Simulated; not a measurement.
# AlAs+ (quartet): correlated methods under varied settings, part 2 of 2

Gaussian basis; the settings change from run to run.

**6. FCI/STO-3G**

in.yaml reads:

```yaml
crystal:
  periodic: [false, false, false]
  atoms:
    - {symbol: Al, position_ang: [0.000000, 0.000000, 0.000000]}
    - {symbol: As, position_ang: [0.000000, 0.000000, 2.305200]}
basis:
  gaussian: {orbitals: STO-3G}
total_charge: 1
magnetization: {spin_polarized: false, initial_magnetization: 3}
correlation: {method: fci, electrons: valence}
```

Command:

```bash
$ dft run in.yaml --threads 1 --pin off --events-out ev --progress --plain --max-ram 2393MiB
```

Output:

```text
Functional definition: HF
  name "HF"
  cite "Fock, Z. Phys. 61, 126 (1930) doi:10.1007/BF01340294"
  parent pbe
  exchange = exact_x
  correlation = 0
354 factors; integrals over basis functions are off by at most 3.8e-8 eV
mean field evaluation 1: about -66616.3436 eV, gradient 8.9e0 eV
mean field evaluation 2: about -66616.3471 eV, gradient 8.9e0 eV
mean field evaluation 4: about -66617.2571 eV, gradient 6.5e-1 eV
mean field evaluation 8: about -66617.2825 eV, gradient 1.1e-4 eV
mean field -66617.28257715 eV, -2448.1399798943 hartree, gradient 1.9e-6 eV, S^2 3.750000; 1 other end points of the search recorded, 0 dependent functions left out
mean field evaluation 16: about -66616.0553 eV, gradient 9.6e0 eV
14 core orbitals not correlated: weight in the atoms' cores, before any rotation towards them, 1.000 or more for the frozen orbitals, at most 0.000 for the correlated occupied ones
reference -66617.28257715 eV, -2448.1399798943 hartree; 10, 7 occupied and 3, 6 virtual orbitals, 354 factors
state -66618.61675074 eV, -2448.1890098696 hartree
Total energy: -66618.61675074 eV, -2448.1890098696 hartree
```

Run time: 4.5 s. Hardware: 1 thread of Intel Xeon at 2.50GHz, shared host.

From the report: 122,904 determinants, symmetry A2.

**7. NEVPT2(3,8)/6-31G***

in.yaml reads:

```yaml
crystal:
  periodic: [false, false, false]
  atoms:
    - {symbol: Al, position_ang: [0.000000, 0.000000, 0.000000]}
    - {symbol: As, position_ang: [0.000000, 0.000000, 2.305200]}
basis:
  gaussian: {orbitals: "6-31G*"}
total_charge: 1
magnetization: {spin_polarized: false, initial_magnetization: 3}
correlation: {method: sc_nevpt2, electrons: outside_noble_gas, active_space: {window: {electrons: 3, orbitals: 8}, states: [{multiplicity: 4, weights: [0.5, 1, 1]}]}}
scf: {lower_state_search: full}
```

Same command.

Output:

```text
Functional definition: HF
  name "HF"
  cite "Fock, Z. Phys. 61, 126 (1930) doi:10.1007/BF01340294"
  parent pbe
  exchange = exact_x
  correlation = 0
805 factors; integrals over basis functions are off by at most 1.1e-7 eV
mean field evaluation 1: about -67362.3111 eV, gradient 1.1e1 eV
mean field evaluation 2: about -67362.3469 eV, gradient 1.1e1 eV
mean field evaluation 4: about -67362.8475 eV, gradient 9.3e-1 eV
mean field evaluation 8: about -67362.8651 eV, gradient 1.9e-1 eV
mean field evaluation 16: about -67362.8711 eV, gradient 2.3e-6 eV
mean field evaluation 32: about -67339.2675 eV, gradient 1.5e2 eV
mean field evaluation 64: about -67362.8711 eV, gradient 6.5e-5 eV
mean field evaluation 96: about -67362.8711 eV, gradient 1.6e-2 eV
mean field evaluation 128: about -67362.8497 eV, gradient 1.1e0 eV
mean field -67362.87112680 eV, -2475.5398537160 hartree, gradient 2.4e-6 eV, S^2 3.750000; 8 other end points of the search recorded, 0 dependent functions left out
reference -67362.87112680 eV, -2475.5398537160 hartree; 24, 21 occupied and 30, 33 virtual orbitals, 805 factors
state -67363.01771234 eV, -2475.5452406351 hartree
state -67359.50505144 eV, -2475.4161527281 hartree
state -67359.50505144 eV, -2475.4161527281 hartree
state -67363.01771234 eV, -2475.5452406351 hartree; corrected -67365.61502358 eV, -2475.6406900626 hartree
state -67359.50505144 eV, -2475.4161527281 hartree; corrected -67362.10528836 eV, -2475.5117096723 hartree
state -67359.50505144 eV, -2475.4161527281 hartree; corrected -67362.10528836 eV, -2475.5117096723 hartree
Total energy: -67362.80723540 eV, -2475.5375057504 hartree
```

Run time: 26 s. Hardware: 1 thread of Intel Xeon at 2.50GHz, shared host.

From the report: 17 determinants; active occupations (of the averaged states) 1.00, 1.00, 0.40, 0.40, 0.20, 0.00, 0.00, 0.00.

**8. CASSCF(5,7)/def2-mTZVP**

in.yaml reads:

```yaml
crystal:
  periodic: [false, false, false]
  atoms:
    - {symbol: Al, position_ang: [0.000000, 0.000000, 0.000000]}
    - {symbol: As, position_ang: [0.000000, 0.000000, 2.305200]}
basis:
  gaussian: {orbitals: def2-mTZVP, fitting: {mean_field: def2-universal-jkfit}}
total_charge: 1
magnetization: {spin_polarized: false, initial_magnetization: 3}
correlation: {active_space: {window: {electrons: 5, orbitals: 7}}}
scf: {lower_state_search: full}
output: {forces: true}
```

Launched as before.

Output:

```text
Functional definition: HF
  name "HF"
  cite "Fock, Z. Phys. 61, 126 (1930) doi:10.1007/BF01340294"
  parent pbe
  exchange = exact_x
  correlation = 0
394 factors; integrals over basis functions are off by at most 8.6e-2 eV
mean field evaluation 1: about -67370.5786 eV, gradient 1.1e1 eV
mean field evaluation 2: about -67370.8837 eV, gradient 8.1e0 eV
mean field evaluation 4: about -67371.0740 eV, gradient 3.8e-1 eV
mean field evaluation 8: about -67371.0825 eV, gradient 2.1e-6 eV
mean field evaluation 16: about -67371.0798 eV, gradient 2.9e-1 eV
mean field evaluation 32: about -67347.0211 eV, gradient 5.8e1 eV
mean field evaluation 64: about -67371.0824 eV, gradient 1.8e-2 eV
mean field -67371.08245072 eV, -2475.8416143041 hartree, gradient 2.1e-6 eV, S^2 3.750000; 8 other end points of the search recorded, 0 dependent functions left out
reference -67371.08245072 eV, -2475.8416143041 hartree; 24, 21 occupied and 34, 37 virtual orbitals, 394 factors
state -67372.08264099 eV, -2475.8783706185 hartree
the calculation of the forces begins
Total energy: -67372.08264099 eV, -2475.8783706185 hartree
Atom 0 at     0.000000     0.000000     0.000000 Å, force     0.000000    -0.000000    -2.785524 eV/Å
Atom 1 at     0.000000     0.000000     2.305200 Å, force    -0.000000     0.000000     2.785524 eV/Å
Dipole moment:    -0.000000    -0.000000    -0.923390 e Å
```

Wall time 16 s (1 thread of Intel Xeon at 2.50GHz, shared host).

From the report: 245 determinants; active occupations 1.92, 1.00, 0.99, 0.99, 0.04, 0.04, 0.03.

**9. BCCD(T) on UHF/STO-3G**

in.yaml reads:

```yaml
crystal:
  periodic: [false, false, false]
  atoms:
    - {symbol: Al, position_ang: [0.000000, 0.000000, 0.000000]}
    - {symbol: As, position_ang: [0.000000, 0.000000, 2.305200]}
basis:
  gaussian: {orbitals: STO-3G}
total_charge: 1
magnetization: {spin_polarized: true, initial_magnetization: 3}
correlation: {method: bccd_t, electrons: outside_noble_gas, diis_vectors: 12}
scf: {lower_state_search: off}
```

The command is unchanged.

Output:

```text
Functional definition: HF
  name "HF"
  cite "Fock, Z. Phys. 61, 126 (1930) doi:10.1007/BF01340294"
  parent pbe
  exchange = exact_x
  correlation = 0
these checks for a lower state are left out or cut short: stability, starts, cluster_reference, orbital_swaps, neighbouring_geometries, increment
264 factors; integrals over basis functions are off by at most 1.1e-5 eV
mean field evaluation 1: about -66616.0555 eV, gradient 9.6e0 eV
mean field evaluation 2: about -66616.0588 eV, gradient 9.6e0 eV
mean field evaluation 4: about -66617.4326 eV, gradient 1.2e0 eV
mean field evaluation 8: about -66617.4707 eV, gradient 1.9e-3 eV
mean field -66617.47069793 eV, -2448.1468932053 hartree, gradient 1.2e-6 eV, S^2 3.781169; 0 other end points of the search recorded, 0 dependent functions left out
19 core orbitals not correlated: weight in the atoms' cores, before any rotation towards them, 0.998 or more for the frozen orbitals, at most 0.001 for the correlated occupied ones
reference -66617.47069793 eV, -2448.1468932053 hartree; 5, 2 occupied and 3, 6 virtual orbitals, 264 factors
second order -0.64021717 eV of doubles, -0.00000000 eV of singles
cycle   1  -0.89501620 eV  change   -2.5e-1 eV  update   6.5e-2
cycle   2  -1.10359743 eV  change   -2.1e-1 eV  update   3.3e-2
cycle   3  -1.11504424 eV  change   -1.1e-2 eV  update   9.6e-3
cycle   4  -1.11412792 eV  change    9.2e-4 eV  update   3.8e-3
cycle   5  -1.11630196 eV  change   -2.2e-3 eV  update   1.2e-3
cycle   6  -1.11474418 eV  change    1.6e-3 eV  update   2.9e-4
cycle   7  -1.11557295 eV  change   -8.3e-4 eV  update   1.3e-4
cycle   8  -1.11535602 eV  change    2.2e-4 eV  update   4.6e-5
cycle   9  -1.11536814 eV  change   -1.2e-5 eV  update   8.0e-6
cycle  10  -1.11536128 eV  change    6.9e-6 eV  update   3.2e-6
cycle  11  -1.11536127 eV  change    1.6e-8 eV  update   1.2e-6
perturbative correction -0.01724087 eV, -0.0006335904 hartree
Total energy: -66618.60330006 eV, -2448.1885155662 hartree
Checks for a lower state left out: stability, starts, cluster_reference, orbital_swaps, neighbouring_geometries, increment
```

Wall time 1.1 s (1 thread of Intel Xeon at 2.50GHz, shared host).

From the report: ⟨S²⟩ of the determinant 3.781 (pure quartet: 3.75); correlation -1.1326 eV; largest double amplitude 0.11.

**10. MRCISD+Q(3,5)/def2-SVP**

in.yaml reads:

```yaml
crystal:
  periodic: [false, false, false]
  atoms:
    - {symbol: Al, position_ang: [0.000000, 0.000000, 0.000000]}
    - {symbol: As, position_ang: [0.000000, 0.000000, 2.305200]}
basis:
  gaussian: {orbitals: def2-SVP, fitting: {mean_field: def2-universal-jkfit}}
total_charge: 1
magnetization: {spin_polarized: false, initial_magnetization: 3}
correlation: {method: fic_mrcisd_q, electrons: outside_noble_gas, active_space: {window: {electrons: 3, orbitals: 5}}}
```

The command is unchanged.

Output:

```text
Functional definition: HF
  name "HF"
  cite "Fock, Z. Phys. 61, 126 (1930) doi:10.1007/BF01340294"
  parent pbe
  exchange = exact_x
  correlation = 0
394 factors; integrals over basis functions are off by at most 5.6e-3 eV
mean field evaluation 1: about -67360.9149 eV, gradient 9.8e0 eV
mean field evaluation 2: about -67361.2039 eV, gradient 6.9e0 eV
mean field evaluation 4: about -67361.3788 eV, gradient 3.4e-1 eV
mean field evaluation 8: about -67361.3888 eV, gradient 2.2e-6 eV
mean field evaluation 16: about -67361.3871 eV, gradient 2.7e-1 eV
mean field -67361.38879059 eV, -2475.4853788650 hartree, gradient 2.2e-6 eV, S^2 3.750000; 2 other end points of the search recorded, 0 dependent functions left out
reference -67361.38879059 eV, -2475.4853788650 hartree; 24, 21 occupied and 26, 29 virtual orbitals, 394 factors
state -67361.48326829 eV, -2475.4888508565 hartree
contracted CI cycle   1: correlation 0.00000000 eV, 0.0000000000 hartree, residual 1.11e1 eV
contracted CI cycle   2: correlation -2.93012518 eV, -0.1076801144 hartree, residual 1.97e0 eV
contracted CI cycle   3: correlation -3.04487209 eV, -0.1118969855 hartree, residual 6.31e-1 eV
contracted CI cycle   4: correlation -3.05983572 eV, -0.1124468887 hartree, residual 2.75e-1 eV
contracted CI cycle   5: correlation -3.06245779 eV, -0.1125432481 hartree, residual 1.05e-1 eV
contracted CI cycle   6: correlation -3.06280803 eV, -0.1125561191 hartree, residual 3.78e-2 eV
contracted CI cycle   7: correlation -3.06285734 eV, -0.1125579313 hartree, residual 1.54e-2 eV
contracted CI cycle   8: correlation -3.06286451 eV, -0.1125581948 hartree, residual 5.69e-3 eV
contracted CI cycle   9: correlation -3.06286552 eV, -0.1125582318 hartree, residual 2.07e-3 eV
contracted CI cycle  10: correlation -3.06286563 eV, -0.1125582358 hartree, residual 6.88e-4 eV
state -67361.48326829 eV, -2475.4888508565 hartree; corrected -67364.86392226 eV, -2475.6130875982 hartree
Total energy: -67364.86392226 eV, -2475.6130875982 hartree
```

Wall time 15 s (1 thread of Intel Xeon at 2.50GHz, shared host).

From the report: 3 determinants; active occupations 1.00, 1.00, 1.00, 0.00, 0.00.

**11. The runs in one table**

 † marks a result that the program doubts.

```tsv
level	correlated	functions	energy (eV)	time
CCSDT on ROHF/6-31G	outside noble gas	42	-67362.9967	13 s
MRCISD+Q(5,5)/6-31G	valence	42	-67366.6218	7.5 s
CASCI(3,4)/STO-3G †		27	-66617.2825	1.8 s
NEVPT2(9,7)/cc-pVDZ †	valence	45	-67373.4130	13 s
FCI/STO-3G	valence	27	-66618.6168	4.5 s
NEVPT2(3,8)/6-31G* (mean of several states)	outside noble gas	54	-67362.8072	26 s
CASSCF(5,7)/def2-mTZVP		58	-67372.0826	16 s
BCCD(T) on UHF/STO-3G	outside noble gas	27	-66618.6033	1.1 s
MRCISD+Q(3,5)/def2-SVP	outside noble gas	50	-67364.8639	15 s
```

**12. Summary of results**

What follows sums up all 2 parts.

| quantity | value |
| --- | --- |
| runs | 9 |
| quickest | BCCD(T) on UHF/STO-3G, 1.1 s |
| slowest | NEVPT2(3,8)/6-31G* (mean of several states), 26 s |

In words: Total energies in different bases, with other cores or another treatment of relativity can't be set against each other. NEVPT2(3,8)/6-31G* (mean of several states) took 24 times as long as BCCD(T) on UHF/STO-3G; the jobs differ in more than the method.
